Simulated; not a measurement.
# HfO2: N on a O site, part 2 of 3

Aim: put N on a O site into a supercell of HfO2, relax it, and see where its spin, its levels and any extra charge sit.

DFT PBE, scalar-relativistic, plane waves, PAW.

### Step 4. The neutral defect

File input.yaml:

```yaml
crystal:
  lattice:
    - [3.558019, -3.558019, -5.171861]
    - [3.558019, -3.558019, 5.171861]
    - [-7.116039, -7.116039, 0.0]
  atoms:
    - { symbol: Hf, position: [0.746397643, 0.2437545363, 0.7439821453], spin: 0.2 }
    - { symbol: Hf, position: [0.2524455919, 0.7471230183, 0.7458899546] }
    - { symbol: Hf, position: [0.4965173884, -0.0050957836, 0.4985109129] }
    - { symbol: Hf, position: [-0.0037395653, 0.4976009528, 0.4962180956] }
    - { symbol: Hf, position: [0.2512286798, 0.747889274, 0.2469461781] }
    - { symbol: Hf, position: [0.7435268311, 0.2464094234, 0.2482669508] }
    - { symbol: Hf, position: [-0.0026869486, 0.4978736054, -0.0028026375] }
    - { symbol: Hf, position: [0.4962231804, -0.0075856155, -0.0010798067], spin: 0.2 }
    - { symbol: Hf, position: [0.0002844327, -0.0019120903, -0.0023998891] }
    - { symbol: Hf, position: [0.4995044002, 0.4957217671, -0.0009514869], spin: 0.2 }
    - { symbol: Hf, position: [0.7507039848, 0.7472728716, 0.7474479575] }
    - { symbol: Hf, position: [0.2366351661, 0.2483418416, 0.7437034379], spin: 0.2 }
    - { symbol: Hf, position: [0.4978795623, 0.4970164197, 0.4993484136] }
    - { symbol: Hf, position: [-0.0025626861, -0.0055878285, 0.4943043066] }
    - { symbol: Hf, position: [0.2425163776, 0.2502765779, 0.2475801669] }
    - { symbol: Hf, position: [0.7506990905, 0.7459144643, 0.2468851218] }
    - { symbol: "N", position: [0.5408962848, 0.2346545182, 0.8890586899], spin: 0.52 }
    - { symbol: O, position: [0.039515332, 0.7307678176, 0.8784893012] }
    - { symbol: O, position: [0.2736973843, 0.9782691208, 0.6260178489] }
    - { symbol: O, position: [0.7761936367, 0.4786703138, 0.6288589073] }
    - { symbol: O, position: [0.0288171203, 0.7281769335, 0.3760478875] }
    - { symbol: O, position: [0.5331575581, 0.2304774125, 0.3883895611] }
    - { symbol: O, position: [0.7805158146, 0.4780750754, 0.1306610143] }
    - { symbol: O, position: [0.2746578493, 0.9792550523, 0.1266258823] }
    - { symbol: O, position: [0.7374797208, 0.5426037742, 0.8856234046] }
    - { symbol: O, position: [0.2341806014, 0.0337026533, 0.8769740645], spin: 0.05 }
    - { symbol: O, position: [0.4779583438, 0.2777050619, 0.6362793901], spin: 0.06 }
    - { symbol: O, position: [0.9785436694, 0.7752704718, 0.6256831649] }
    - { symbol: O, position: [0.2297622259, 0.027925923, 0.3759284961] }
    - { symbol: O, position: [0.7288112027, 0.5301407041, 0.3801637524] }
    - { symbol: O, position: [0.978291291, 0.7773132049, 0.126198857] }
    - { symbol: O, position: [0.4809437522, 0.2840968064, 0.140952326] }
    - { symbol: O, position: [0.9740814718, 0.2759059767, 0.8683897729] }
    - { symbol: O, position: [0.472637495, 0.7694650575, 0.8763611343] }
    - { symbol: O, position: [0.7245564645, 0.019274317, 0.6210545177] }
    - { symbol: O, position: [0.22216936, 0.5212226056, 0.623397903] }
    - { symbol: O, position: [0.4707755783, 0.7685318897, 0.3786882246] }
    - { symbol: O, position: [0.9735528836, 0.2730004456, 0.370180093] }
    - { symbol: O, position: [0.2253552595, 0.5246171796, 0.122626291] }
    - { symbol: O, position: [0.7269187311, 0.0248842996, 0.1207241836] }
    - { symbol: O, position: [0.7785979334, 0.972603912, 0.871156635] }
    - { symbol: O, position: [0.2774420647, 0.4675025273, 0.8726939122], spin: 0.06 }
    - { symbol: O, position: [0.521007608, 0.7228692106, 0.6274703828] }
    - { symbol: O, position: [0.0203431543, 0.2241934283, 0.6165623665] }
    - { symbol: O, position: [0.2718606235, 0.4720841203, 0.3749831059] }
    - { symbol: O, position: [0.771176748, 0.9728154283, 0.3710987684] }
    - { symbol: O, position: [0.0242992637, 0.227571757, 0.1188878142] }
    - { symbol: O, position: [0.5225559971, 0.7254552313, 0.1291407111] }
magnetization:
  spin_polarized: true
basis:
  ecutwfc: 420
  fft_grid_basis: typed
kpoints:
  mp_grid: { grid: [2, 2, 1] }
hamiltonian:
  xc: pbe
  pseudopotentials: { kind: paw }
scf:
  occupations: { method: gaussian, width: 0.05 }
output:
  forces: true
  stress: false
  eigenvalues: true
  bader: true
  write_density: true
  volumetric_format: npy
  populations: true
```

Launch:

```
$ dft run input.yaml --threads 4 --pin off --max-ram 10240MiB --backend cpu --events-out ev --progress --plain --runs-dir out
```

The log of the run:

```text
Warning: RAYON_NUM_THREADS=4 ignored (pool sized by the plan → 4); use --threads N
Engine: dft, aarch64-unknown-linux-gnu
Pseudopotentials: kind: paw
Pseudopotential: Hf, paw, valence charge 26, recommended cutoff 420 eV (normal), Hf.paw
Pseudopotential: N, paw, valence charge 5, recommended cutoff 420 eV (normal), N.paw
Pseudopotential: O, paw, valence charge 6, recommended cutoff 420 eV (normal), O.paw
Functional definition: PBE
  parameter kappa = 0.804
  parameter beta = 0.06672455060314922
  exchange = pbe_x(kappa = kappa, mu = beta*pi^2/3)
  correlation = pbe_c(beta = beta)
Crystal: 48 atoms, lattice volume = 523.785 Å³
Basis set: ecut = 420 eV, 10233 PW (Γ), exchange–correlation on 100×100×144 points (8 copies of the dense FFT grid, shifted against one another)
Bands: 366, of which v1, the nominal top of the filled ones, is band 304 counted from 1 (303 counted from 0)
Symmetry: 1 space group operations
Space group: P1 (ITA 1), of the structure as read, at distance tolerance 8.1e-5 Å
Magnetic group: BNS 1.1 (UNI 1), of the structure as read, at distance tolerance 8.1e-5 Å
k-points: 4
Non-local potential: Hf, projectors of the file, l = 0: 3, l = 1: 2, l = 2: 2, l = 3: 3
Non-local potential: N, projectors of the file, l = 0: 2, l = 1: 2, l = 2: 1
Non-local potential: O, projectors of the file, l = 0: 2, l = 1: 2, l = 2: 1
PAW form: soft (Blöchl's): semilocal exchange-correlation on the pseudo side does not see the compensation charge
PAW one-centre angular grid: Hf, 590 points (default); XC on 64 Gauss nodes
PAW one-centre angular grid: N, 110 points (default); XC on 64 Gauss nodes
PAW one-centre angular grid: O, 110 points (default); XC on 64 Gauss nodes
Initial density: superposition of atomic densities (chi_scale 0.1, normalization cell, long waves kept (reshape's long-wave potential 0.27 eV rms))
Starting moments: Σ|m| = 1.49 μB on 8 of 48 sites
Initial wavefunctions: pseudopotential atomic-orbital guess
Functional: x = pbe(κ = 0.804, μ = 0.2195149727645171), c = pbe(β = 0.06672455060314922)
SCF iter   1: F=—  HF=-269596.846336 eV  |F-HF|=—  |Δ(HF+E_count)|=         —  Δρ=4.58e-2 (↑4.26e-2 ↓4.58e-2)  dr2=3.77e1  dr2_m=1.37e-1  M=0.996 μB ∫|m|=1.036 μB  β_m=0.30  ethr=3.10e-3  ⟨swp⟩=5.1  Hψ=8675  notcnv=0  defer=120
Mixer restart at iter 1: flushing history
preconditioner: auto → Resta (q_TF=auto, 2.796 Å⁻¹)  ε∞=5.2  [insulator: Δε(μ)=0.168 eV  Ē_g=19.024 eV  σ=0.050 eV  W_gap=0.98  n_scr=204 (ndim 8)  ℏωp=38.9 eV  f_vac=0.000  D(μ)=0.34/eV (n_scr^D=0)  ε∞_Penn≈5.2]
spin=Collinear: Resta preconditioning applied to the charge; magnetization (m = ρ↑ − ρ↓) channel mixes plain (no charge-response kernel on spin).
SCF iter   2: F=—  HF=-269593.754621 eV  |F-HF|=—  |Δ(HF+E_count)|=    3.09e0  Δρ=3.00e-2 (↑2.83e-2 ↓3.00e-2)  dr2=1.71e1  dr2_m=8.10e-2  M=1.000 μB ∫|m|=1.044 μB  β_m=0.53  ethr=3.10e-3  ⟨swp⟩=3.0  Hψ=5699  notcnv=0  defer=453
SCF iter   3: F=—  HF=-269596.411261 eV  |F-HF|=—  |Δ(HF+E_count)|=    2.66e0  Δρ=1.14e-2 (↑1.08e-2 ↓1.14e-2)  dr2=2.73e0  dr2_m=1.69e-2  M=1.000 μB ∫|m|=1.080 μB  β_m=0.57  ethr=2.81e-3  ⟨swp⟩=2.5  Hψ=4866  notcnv=0  defer=454
SCF iter   4: F=—  HF=-269596.833982 eV  |F-HF|=—  |Δ(HF+E_count)|=   4.23e-1  Δρ=5.18e-3 (↑4.70e-3 ↓5.18e-3)  dr2=4.02e-1  dr2_m=8.54e-3  M=1.000 μB ∫|m|=1.099 μB  β_m=0.67  ethr=4.50e-4  ⟨swp⟩=2.8  Hψ=5656  notcnv=0  defer=448
SCF iter   5: F=—  HF=-269596.982423 eV  |F-HF|=—  |Δ(HF+E_count)|=   1.48e-1  Δρ=2.02e-3 (↑1.77e-3 ↓2.02e-3)  dr2=8.85e-2  dr2_m=1.91e-3  M=1.000 μB ∫|m|=1.100 μB  β_m=0.78  ethr=6.63e-5  ⟨swp⟩=2.0  Hψ=4868  notcnv=0  defer=448
SCF iter   6: F=—  HF=-269597.001027 eV  |F-HF|=—  |Δ(HF+E_count)|=   1.86e-2  Δρ=6.37e-4 (↑6.06e-4 ↓6.37e-4)  dr2=7.45e-3  dr2_m=5.52e-5  M=1.000 μB ∫|m|=1.101 μB  β_m=0.78  ethr=1.46e-5  ⟨swp⟩=2.0  Hψ=5392  notcnv=0  defer=448
SCF iter   7: F=—  HF=-269597.006753 eV  |F-HF|=—  |Δ(HF+E_count)|=   5.73e-3  Δρ=3.97e-4 (↑3.65e-4 ↓3.97e-4)  dr2=2.78e-3  dr2_m=2.34e-5  M=1.000 μB ∫|m|=1.101 μB  β_m=0.80  ethr=1.23e-6  ⟨swp⟩=2.0  Hψ=5356  notcnv=0  defer=448
SCF iter   8: F=—  HF=-269597.009038 eV  |F-HF|=—  |Δ(HF+E_count)|=   2.29e-3  Δρ=1.83e-4 (↑1.61e-4 ↓1.83e-4)  dr2=5.62e-4  dr2_m=8.20e-6  M=1.000 μB ∫|m|=1.101 μB  β_m=0.80  ethr=4.58e-7  ⟨swp⟩=2.0  Hψ=5300  notcnv=0  defer=448
SCF iter   9: F=—  HF=-269597.009474 eV  |F-HF|=—  |Δ(HF+E_count)|=   4.37e-4  Δρ=7.51e-5 (↑7.28e-5 ↓7.51e-5)  dr2=8.48e-5  dr2_m=1.34e-6  M=1.000 μB ∫|m|=1.101 μB  β_m=0.73  ethr=9.27e-8  ⟨swp⟩=2.0  Hψ=5356  notcnv=0  defer=448
SCF iter  10: F=—  HF=-269597.009536 eV  |F-HF|=—  |Δ(HF+E_count)|=   6.12e-5  Δρ=3.33e-5 (↑3.33e-5 ↓3.24e-5)  dr2=1.44e-5  dr2_m=2.26e-7  M=1.000 μB ∫|m|=1.101 μB  β_m=0.78  ethr=1.40e-8  ⟨swp⟩=2.0  Hψ=5300  notcnv=0  defer=448
SCF iter  11: F=—  HF=-269597.009553 eV  |F-HF|=—  |Δ(HF+E_count)|=   1.72e-5  Δρ=1.00e-5 (↑9.41e-6 ↓1.00e-5)  dr2=1.58e-6  dr2_m=2.28e-8  M=1.000 μB ∫|m|=1.101 μB  β_m=0.77  ethr=2.38e-9  ⟨swp⟩=2.0  Hψ=5300  notcnv=0  defer=448
SCF iter  12: F=—  HF=-269597.009554 eV  |F-HF|=—  |Δ(HF+E_count)|=   1.33e-6  Δρ=4.58e-6 (↑4.12e-6 ↓4.58e-6)  dr2=2.77e-7  dr2_m=4.07e-9  M=1.000 μB ∫|m|=1.101 μB  β_m=0.74  ethr=2.61e-10  ⟨swp⟩=2.0  Hψ=5356  notcnv=0  defer=448
SCF iter  13: F=—  HF=-269597.009554 eV  |F-HF|=—  |Δ(HF+E_count)|=   2.81e-7  Δρ=1.64e-6 (↑1.57e-6 ↓1.64e-6)  dr2=3.70e-8  dr2_m=1.05e-9  M=1.000 μB ∫|m|=1.101 μB  β_m=0.76  ethr=4.57e-11  ⟨swp⟩=2.0  Hψ=5322  notcnv=0  defer=448
SCF iter  14: F=-269597.009554 eV  HF=-269597.009554 eV  |F-HF|=3.38e-9  |Δ(HF+E_count)|=   2.46e-8  Δρ=1.18e-6 (↑9.82e-7 ↓1.18e-6)  dr2=1.74e-8  dr2_m=4.86e-10  M=1.000 μB ∫|m|=1.101 μB  ethr=6.09e-12  ⟨swp⟩=10.0  Hψ=14555  notcnv=0
SCF 1 converged in 14 iterations: F = -269597.009554 eV  dr2 = 1.74e-8
SCF converged after 14 iterations
Magnetization: 1.0000 μB (304.0000 up, 303.0000 down)
Absolute magnetization: 1.1056 μB (∫|ρ↑−ρ↓|, with the PAW one-centre terms)
Spin contamination: 0.0035 ħ² per cell (⟨S²⟩ above its minimum at these occupations)
Per-site moments (μB) at R_I (Å): [(-0.0001751413700655647, 0.841839744941264), (0.0003172934359490159, 0.8398560388393963), (-3.293238230831886e-5, 0.8393199385326363), (-0.00011379378459719289, 0.8501549266273827), (-5.6332470945311084e-5, 0.8432753179941163), (-6.814725595912169e-5, 0.8460202472741546), (0.0005347006638025022, 0.8512905792972338), (0.0010152261436753639, 0.8376130743393619), (0.001161911177429997, 0.8449403171314298), (-0.002675998728753022, 0.8461772005812984), (0.0011239338069232736, 0.8368811362719191), (0.001017059602508101, 0.8340626397195052), (0.0011547265734171018, 0.8496393629457246), (-4.309072261918613e-5, 0.8466973555950118), (0.0004577496855377082, 0.8401093649654144), (-1.630510209893288e-5, 0.837545143827332), (0.5171076885197299, 0.8582955579996092), (0.015084952709919759, 0.8398560388393963), (0.0006982594875530304, 0.8489316177960429), (0.0032663562173978135, 0.8495711086674725), (0.0003460871857964641, 0.8518310326889655), (0.008899184793687693, 0.8416239804706531), (0.0037152628293453203, 0.8495797029505063), (0.0029777620067169453, 0.8462189508889503), (0.010944838744930298, 0.8368811362719191), (0.050361774303826504, 0.8450019644157729), (0.056827042652046106, 0.8479442873756804), (0.0009727776603749893, 0.8480883410320887), (0.0014257053230476485, 0.8496802559959942), (0.0013175676608843158, 0.8488473444818792), (0.0008113303383132478, 0.8456747124284907), (0.014025864532400612, 0.8401093649654144), (0.005789365955623414, 0.8512905792972338), (0.003859455830219028, 0.8376130743393619), (0.005402096421517642, 0.841839744941264), (0.0007147565108532814, 0.8458556324396093), (0.0013111005090024037, 0.8393199385326363), (0.0028884675550804864, 0.8501549266273827), (0.00036111583643226586, 0.8432753179941163), (0.010211102301475691, 0.8460202472741546), (0.02955731812931045, 0.8449403171314298), (0.06163638143283197, 0.8461772005812984), (0.0007335752784234676, 0.847373843055178), (0.005954584962222638, 0.8340626397195052), (0.0007066243297196075, 0.8485600011046859), (0.0017690372513637315, 0.8466973555950118), (0.0012157783586819746, 0.8422836787793614), (0.00019132685423770655, 0.837545143827332)]
Free energy (F): -269597.009554 eV
Harris-Foulkes:  -269597.009554 eV  (|F-HF|=3.38e-9)
Internal energy: -269597.009554 eV  (E = F + TS)
E sigma→0 (E₀):  -269597.009554 eV
Fermi energy:    16.143024 eV
--- Per-component energies (eV) ---
  E_band       = 816.375237
  E_kinetic    = 12349.909487
  E_local      = -92618.577670  (includes V_loc(G=0)·N_el)
  E_nonlocal   = -18347.620204
  E_hartree    = 42521.791985
  E_xc         = -7162.678847
  E_vxc        = -7275.116555  (∫ρ·V_xc dr)
  E_paw        = -115869.800801  (= ΣΔE_a)
  E_vpaw       = 21664.126001  (= ΣTr[D̂ρ^β])
  E_aug_tail   = 0.077785  (compensation charges beyond the density's cutoff)
  E_ewald      = -90470.111289
  E_smearing   = -0.000000  (= −TS)
  E_closure    = 0.000000  (closes the sum)
  Σ components = -269597.009554   (vs F -269597.009554, Δ=0.00e0)
--- Forces (eV/Å), atoms counted from 1 ---
  atom   1  Hf     0.00605669     0.00125906    -0.00083030
  atom   2  Hf    -0.00601123    -0.00042734     0.00252585
  atom   3  Hf    -0.00300747    -0.00726968    -0.00626480
  atom   4  Hf    -0.00351362    -0.00249242     0.00207812
  atom   5  Hf     0.00305075     0.00048924     0.00118428
  atom   6  Hf     0.00487952     0.00054756    -0.00036222
  atom   7  Hf     0.00088018     0.00475042     0.00250140
  atom   8  Hf     0.00047506    -0.00126888     0.00338442
  atom   9  Hf     0.00656368     0.00008683    -0.00432691
  atom  10  Hf     0.00451757    -0.00140788     0.00012103
  atom  11  Hf    -0.00328749    -0.00241709    -0.00028227
  atom  12  Hf    -0.00576292     0.00495925     0.00104758
  atom  13  Hf    -0.00178587    -0.00456530     0.00194439
  atom  14  Hf    -0.00205047    -0.00173358     0.00091079
  atom  15  Hf     0.00452848     0.00548861     0.00006172
  atom  16  Hf     0.00310035     0.00092564    -0.00163875
  atom  17  N     -0.01077352     0.00123188     0.00413641
  atom  18  O      0.00360314     0.00198352    -0.00205849
  atom  19  O      0.00045915     0.00068046    -0.00059080
  atom  20  O      0.00497802    -0.00013228    -0.00003532
  atom  21  O     -0.00336376    -0.00010150     0.00010121
  atom  22  O     -0.00158695    -0.00323915     0.00242188
  atom  23  O     -0.00340661    -0.00150339     0.00022824
  atom  24  O     -0.00167825    -0.00099093    -0.00110551
  atom  25  O      0.00074648    -0.00411963     0.00058668
  atom  26  O      0.00158171     0.00299806     0.00252096
  atom  27  O      0.00135906     0.00278924    -0.00266170
  atom  28  O      0.00350889    -0.00049596    -0.00023372
  atom  29  O     -0.00265511    -0.00015213    -0.00038668
  atom  30  O     -0.00130300     0.00000064    -0.00028455
  atom  31  O     -0.00257873    -0.00103687     0.00016317
  atom  32  O     -0.00162185     0.00184640    -0.00033092
  atom  33  O      0.00038501    -0.00117285    -0.00088120
  atom  34  O     -0.00020935     0.00203019     0.00173037
  atom  35  O      0.00119487     0.00175510     0.00146916
  atom  36  O      0.00171122     0.00343555     0.00184103
  atom  37  O     -0.00029449    -0.00227526    -0.00080643
  atom  38  O     -0.00075684    -0.00187871    -0.00114140
  atom  39  O      0.00019207    -0.00066931    -0.00402427
  atom  40  O     -0.00022805    -0.00114590     0.00171359
  atom  41  O     -0.00147191     0.00451566     0.00050874
  atom  42  O      0.00062965     0.00230834    -0.00415280
  atom  43  O      0.00240358     0.00278891     0.00057277
  atom  44  O      0.00097440     0.00169998    -0.00059386
  atom  45  O     -0.00231713    -0.00141581     0.00025503
  atom  46  O      0.00125577    -0.00300632     0.00025358
  atom  47  O      0.00011798    -0.00333844    -0.00098218
  atom  48  O      0.00051142    -0.00040527    -0.00030643
  max |Σ_I F_I| component: 9.13e-5 eV/Å
--- Band table (eV; the first three rows and the last of 8) ---
[... 4 lines left out ...]
--- Löwdin populations: 48 sites ---
  site symbol       q [e]    m [muB]
     0     Hf     24.6332    -0.0021
     1     Hf     24.5753     0.0004
     2     Hf     24.5797    -0.0007
     3     Hf     24.5669    -0.0005
     4     Hf     24.5690    -0.0002
     5     Hf     24.5740    -0.0009
     6     Hf     24.5685     0.0005
     7     Hf     24.6298    -0.0001
     8     Hf     24.5668     0.0016
     9     Hf     24.6008    -0.0102
    10     Hf     24.5789     0.0021
    11     Hf     24.5958     0.0016
    12     Hf     24.5641     0.0020
    13     Hf     24.5697    -0.0005
    14     Hf     24.5791     0.0004
    15     Hf     24.5770    -0.0002
    16      N      5.6098     0.6732
    17      O      6.6672     0.0155
    18      O      6.6677     0.0009
    19      O      6.6714     0.0041
    20      O      6.6700     0.0004
    21      O      6.6615     0.0092
    22      O      6.6635     0.0043
    23      O      6.6654     0.0037
    24      O      6.6561     0.0120
    25      O      6.6559     0.0550
    26      O      6.6561     0.0616
    27      O      6.6689     0.0011
    28      O      6.6717     0.0016
    29      O      6.6646     0.0015
    30      O      6.6621     0.0009
    31      O      6.6601     0.0150
    32      O      6.6726     0.0064
    33      O      6.6587     0.0048
    34      O      6.6613     0.0067
    35      O      6.6677     0.0009
    36      O      6.6624     0.0017
    37      O      6.6728     0.0033
    38      O      6.6697     0.0004
    39      O      6.6695     0.0114
    40      O      6.6585     0.0318
    41      O      6.6506     0.0662
    42      O      6.6697     0.0008
    43      O      6.6548     0.0075
    44      O      6.6682     0.0007
    45      O      6.6696     0.0019
    46      O      6.6613     0.0014
    47      O      6.6755    -0.0004
  spilling = 0.002399 (of n_electrons = 607.000000)
--- Bader charges: 48 sites ---
  site symbol  charge [e]  shift [e]    m [muB]
     0     Hf      2.6047     0.0058     0.0016
     1     Hf      2.6542     0.0057     0.0008
     2     Hf      2.6503     0.0058    -0.0001
     3     Hf      2.6617     0.0053    -0.0002
     4     Hf      2.6584     0.0054    -0.0001
     5     Hf      2.6574     0.0056    -0.0002
     6     Hf      2.6627     0.0054     0.0011
     7     Hf      2.6043     0.0057     0.0038
     8     Hf      2.6591     0.0054     0.0024
     9     Hf      2.6362     0.0052    -0.0048
    10     Hf      2.6511     0.0058     0.0022
    11     Hf      2.6403     0.0060     0.0061
    12     Hf      2.6628     0.0053     0.0022
    13     Hf      2.6576     0.0054    -0.0001
    14     Hf      2.6512     0.0058     0.0007
    15     Hf      2.6523     0.0057     0.0000
    16      N     -1.3147     0.0035     0.6596
    17      O     -1.3220     0.0028     0.0164
    18      O     -1.3300     0.0028     0.0006
    19      O     -1.3319     0.0027     0.0033
    20      O     -1.3333     0.0027     0.0003
    21      O     -1.3186     0.0029     0.0093
    22      O     -1.3234     0.0028     0.0041
    23      O     -1.3291     0.0028     0.0030
    24      O     -1.3149     0.0031     0.0121
    25      O     -1.3088     0.0027     0.0537
    26      O     -1.3083     0.0026     0.0602
    27      O     -1.3274     0.0027     0.0010
    28      O     -1.3319     0.0027     0.0014
    29      O     -1.3246     0.0028     0.0014
    30      O     -1.3222     0.0028     0.0008
    31      O     -1.3206     0.0030     0.0150
    32      O     -1.3335     0.0026     0.0070
    33      O     -1.3217     0.0029     0.0038
    34      O     -1.3249     0.0029     0.0054
    35      O     -1.3298     0.0027     0.0007
    36      O     -1.3225     0.0028     0.0014
    37      O     -1.3319     0.0027     0.0030
    38      O     -1.3293     0.0027     0.0003
    39      O     -1.3271     0.0027     0.0118
    40      O     -1.3149     0.0028     0.0325
    41      O     -1.2969     0.0026     0.0658
    42      O     -1.3323     0.0027     0.0007
    43      O     -1.3213     0.0029     0.0061
    44      O     -1.3270     0.0028     0.0007
    45      O     -1.3310     0.0028     0.0018
    46      O     -1.3219     0.0029     0.0012
    47      O     -1.3368     0.0026     0.0000
  estimated error of the sums over rays = 8.0e-4 e
```

Run time: 3.3 min. Hardware: 4 threads of Arm Neoverse V1, shared host; peak memory 3.7 GiB.

Spin density, up less down.

Spin density, up less down in a lattice plane of the grid's cell (edges 7.22 and 10.06 Å, at 0.230 of the third edge), which holds Hf and N and O.

Values in e/Å³, 12 rows by 8 columns:
```
0.00 0.00 0.00 0.02 0.11 0.39 0.02 0.00
0.00 0.00 0.00 0.03 0.40 0.01 0.01 0.00
0.00 0.00 0.00 0.00 0.00 0.00 0.00 0.00
0.00 0.00 0.00 0.00 0.06 0.00 0.01 0.00
0.01 0.00 0.00 0.00 0.02 0.00 0.00 0.00
0.00 0.00 0.00 0.00 0.00 0.00 0.00 0.00
0.00 0.00 0.00 0.00 0.01 0.00 0.00 0.00
0.00 0.00 0.00 0.00 0.01 0.00 0.00 0.00
0.00 0.00 0.00 0.00 0.00 0.00 0.00 0.00
0.00 0.00 0.00 0.00 0.00 0.00 0.00 0.00
0.00 0.00 0.00 0.00 0.00 0.00 0.00 0.00
0.00 0.00 0.00 0.00 0.00 0.03 0.00 0.00
```
Columns run along the first of these edges and rows up along the second, over one cell in 8 and 12 even steps from the bottom left corner. Atoms in the plane (fractional): Hf at (0.75, 0.74), Hf at (0.74, 0.25), Hf at (0.24, 0.74), Hf at (0.24, 0.25), N at (0.54, 0.89), O at (0.53, 0.39), O at (0.02, 0.62), O at (0.02, 0.12).

**How large is the moment, and where does it sit?**

The supercell carries 1.0 μB. The unpaired spin is localised: about 90 % lies on the atoms within 3.2 Å of the site, which are 25 % of all atoms; mostly on the N atom at the site (65 %) and three O atoms 2.5 Å from the site (20 % together).

Density of the defect cell less that of the perfect one in a lattice plane of the grid's cell (edges 7.22 and 10.06 Å, at 0.230 of the third edge), which holds Hf and N and O.

Ten even steps from '0' (-4.26 e/Å³) to '9' (3.98 e/Å³):
```
455555555555555554
455555554235555554
555554543025554555
555531344445432455
555980145555674455
445895455555698555
434555555655555555
655555543455555555
555555554455555555
555555555555555555
555555555565555555
555555555566555555
555555554334555555
555543454445553455
555772345555773355
445675455555675455
444555545555555555
655555543345555555
555555544455555555
555555555555555555
```
Columns run along the first of these edges and rows up along the second, over one cell in 18 and 20 even steps from the bottom left corner. Atoms in the plane (fractional): Hf at (0.75, 0.74), Hf at (0.74, 0.25), Hf at (0.24, 0.74), Hf at (0.24, 0.25), N at (0.54, 0.89), O at (0.53, 0.39), O at (0.02, 0.62), O at (0.02, 0.12).

(Continued in part 3 of 3.)
